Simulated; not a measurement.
# RbAl2: one candidate of a structure search, part 2 of 2

The task: take a trial cell of RbAl2 to zero force and stress.

DFT PBE, scalar-relativistic, plane waves, PAW.

### 4 Relaxation on the finer mesh

The end of the coarse run is made exact in the group found at a tolerance of 0.06 Å and reduced to its primitive cell.

input.yaml reads:

```yaml
crystal:
  lattice:
    - [4.5694440597, 0.0, 0.0]
    - [-2.2847220299, 3.9572546369, 0.0]
    - [0.0, 0.0, 5.8381782478]
  atoms:
    - { symbol: Rb, position: [0.0, 0.0, 0.0] }
    - { symbol: Al, position: [0.3333333333, 0.6666666667, 0.5] }
    - { symbol: Al, position: [0.6666666667, 0.3333333333, 0.5] }
basis:
  ecutwfc: 420
kpoints:
  mp_grid: { grid: [12, 12, 8] }
hamiltonian:
  xc: pbe
scf:
  occupations: { method: gaussian, width: 0.1 }
output:
  forces: true
  stress: true
  eigenvalues: true
  write_density: true
  write_potential: true
  elf: true
  volumetric_format: npy
relax:
  adjacent_minimum: "off"
  f_tol: 0.01
  max_steps: 80
  cell: { stress_tol: 0.05 }
```

On the command line:

```sh
dft run input.yaml --threads 1 --pin off --max-ram 2048MiB --backend cpu --events-out ev --progress --plain --runs-dir out
```

Log (excerpt; [...] marks lines left out):

```text
Warning: RAYON_NUM_THREADS=1 ignored (pool sized by the plan → 1); use --threads N
[...]
Pseudopotentials: kind: paw
Pseudopotential: Rb, paw, valence charge 9, recommended cutoff 420 eV (normal), Rb.paw
Pseudopotential: Al, paw, valence charge 3, recommended cutoff 420 eV (normal), Al.paw
Functional definition: PBE
[...]
Crystal: 3 atoms, lattice volume = 105.569 Å³
[...]
  cell:  # Å, volume = 106.2268 Å³
    - [4.538366709265134, 2.8671312689807117e-11, -5.120648599311958e-34]
    - [-2.2691833546573963, 3.930340861898855, 6.323025196189195e-34]
    - [-6.344172713561624e-34, 5.551151124366421e-34, 5.9553095121483635]
  atoms:
    - { symbol: Rb, position: [-3.5648506341767635e-34, -4.562656408149412e-35, 8.236092143148846e-84] }
    - { symbol: Al, position: [0.33333333333333337, 0.6666666666666667, 0.5] }
    - { symbol: Al, position: [0.6666666666666665, 0.3333333333333333, 0.5] }
```

Run time: 27 s. Hardware: 1 thread of Arm Neoverse V2, shared host; peak memory 0.42 GiB.

Step by step:

| step | energy from step 1 (eV/cell) | largest force component (eV/Å) | pressure (GPa) | volume (Å³) |
| --- | --- | --- | --- | --- |
| 1 | 0.0000 | 0.0000 | -0.08 | 105.57 |
| 2 | -0.0027 | 0.0000 | 0.04 | 105.43 |
| 3 | -0.0041 | 0.0000 | 0.01 | 106.23 |
| 4 | -0.0042 | 0.0000 | 0.01 | 106.23 |

Step 1 is the start. Step 4 repeats the geometry before it on a plane-wave basis chosen anew for that cell, so its energy need not be comparable with the rows above.

|  | before | after | change |
| --- | --- | --- | --- |
| a (Å) | 4.569 | 4.538 | -0.7 % |
| b (Å) | 4.569 | 4.538 | -0.7 % |
| c (Å) | 5.838 | 5.955 | +2.0 % |
| volume (Å³/atom) | 35.19 | 35.41 | +0.6 % |
| shortest distance (Å) | 2.638 | 2.620 | -0.7 % |
| space group (0.01 Å) | P6/mmm | P6/mmm | same |

The run keeps the 24 symmetry operations of the start, so it could not have lowered the symmetry.

Density in a lattice plane of the grid's cell (edges 4.54 and 4.54 Å, at 0.500 of the third edge), which holds Al.

Values in e/Å³, 12 rows by 12 columns:
```
0.03 0.04 0.08 0.14 0.22 0.28 0.28 0.22 0.14 0.08 0.04 0.03
0.05 0.08 0.12 0.18 0.19 0.19 0.20 0.18 0.12 0.08 0.05 0.04
0.09 0.14 0.18 0.14 0.09 0.09 0.15 0.18 0.14 0.09 0.08 0.08
0.17 0.22 0.19 0.09 0.07 0.09 0.20 0.22 0.17 0.14 0.12 0.14
0.25 0.28 0.19 0.09 0.09 0.19 0.27 0.25 0.22 0.18 0.18 0.22
0.29 0.28 0.20 0.15 0.20 0.27 0.29 0.27 0.20 0.15 0.20 0.28
0.25 0.22 0.18 0.18 0.22 0.25 0.27 0.19 0.09 0.09 0.19 0.28
0.17 0.14 0.12 0.14 0.17 0.22 0.20 0.09 0.07 0.09 0.19 0.22
0.09 0.08 0.08 0.09 0.14 0.18 0.15 0.09 0.09 0.14 0.18 0.14
0.05 0.04 0.05 0.08 0.12 0.18 0.20 0.19 0.19 0.18 0.12 0.08
0.03 0.03 0.04 0.08 0.14 0.22 0.28 0.28 0.22 0.14 0.08 0.04
0.02 0.03 0.05 0.09 0.17 0.25 0.29 0.25 0.17 0.09 0.05 0.03
```
Columns run along the first of these edges and rows up along the second, over one cell in 12 and 12 even steps from the bottom left corner. Atoms in the plane (fractional): Al at (0.33, 0.67), Al at (0.67, 0.33).

ELF in the same plane.

Ten even steps from '0' (0.04) to '9' (0.92):
```
000124678999999875421000
001245678999998765321000
123456676666777654321111
344566532112356655432222
566764100000246766543334
778762025510368877655456
899851155302689887666678
999840032037999987666789
999851001479999986556899
999853235899999853235899
999865568999997410015899
998766678999973023004899
887666678898620355115899
765455677886301552026787
543334566764200000146766
322223455665321123566544
111112345677766667665432
000012356789999987654210
000012457899999987642100
000013578999999987531000
```
Columns run along the first of these edges and rows up along the second, over one cell in 24 and 20 even steps from the bottom left corner. Atoms in the plane (fractional): Al at (0.33, 0.67), Al at (0.67, 0.33).

Both are smooth fields of the valence electrons: close to the nuclei they are not physical.

Outside the cores ELF peaks at 0.93 on the Al–Al line, 1.1 Å from Al.

### 5 Outcome

What follows sums up all 2 parts. Changes of volume or cell count from the first structure of part 1.

| quantity | value |
| --- | --- |
| symmetry at the end (tolerance 0.05 Å) | space group P6/mmm (No. 191) |
| conventional cell | a = 4.538 Å, b = 4.538 Å, c = 5.955 Å, α = 90.00°, β = 90.00°, γ = 120.00° |
| volume | 35.41 Å³/atom |
| energy over the elements | +0.26 eV/atom |
| gap on the mesh | none (metal) |

The space group P6/mmm (No. 191) is kept, and the volume per atom grows by 52.6 % from the first guess. The formation energy is positive, so the separate elements lie lower. No finished test with a distortion of lower symmetry is shown, so the end may be a saddle point.
